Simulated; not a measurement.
# TaRh3 (Pm-3m): equation of state

How stiff is TaRh3 in PBEsol, and what volume does it want? The cell is scaled to several volumes.

All numbers are computed with an electronic-structure code; they aren't measurements. Logs are shortened: lines on timing, memory, paths and dates and some standing lists are left out, and cuts for length are marked.

## Step 1: The crystal as given

The structure is cubic, space group Pm-3m (No. 221). Conventional cell: a = 3.860 Å, b = 3.860 Å, c = 3.860 Å, α = 90.00°, β = 90.00°, γ = 90.00°. Ta (site symmetry m-3m) is surrounded by 12 Rh at 2.73 Å. Rh (site symmetry 4/mmm) has 4 Ta at 2.73 Å and 8 Rh at 2.73 Å as nearest neighbours.

## Step 2: Equation of state, PBEsol

Potentials or basis: all-electron LAPW, scalar-relativistic.

No new run: the results of the series are fitted here.

What came out:

```yaml
Equilibrium_volume: 14.23 Å³/atom
Bulk_modulus: 292 GPa
Pressure_derivative_of_the_bulk_modulus: 4.8
```

Energy against volume, from the lowest point:
```csv
volume (Å³/atom),energy (meV/atom)
13.515,34.64
13.803,11.02
14.091,0.00
14.378,0.19
14.666,10.37
14.953,29.41
15.241,56.35
```

Spin-orbit coupling is left out, which matters for the levels of Ta.

Cost: the PBEsol equation of state behind this (4 atoms in its input) took 72 s of wall time on 2 threads of Intel Xeon 6975P-C (Granite Rapids). The host was shared with other jobs. The program was a development build.
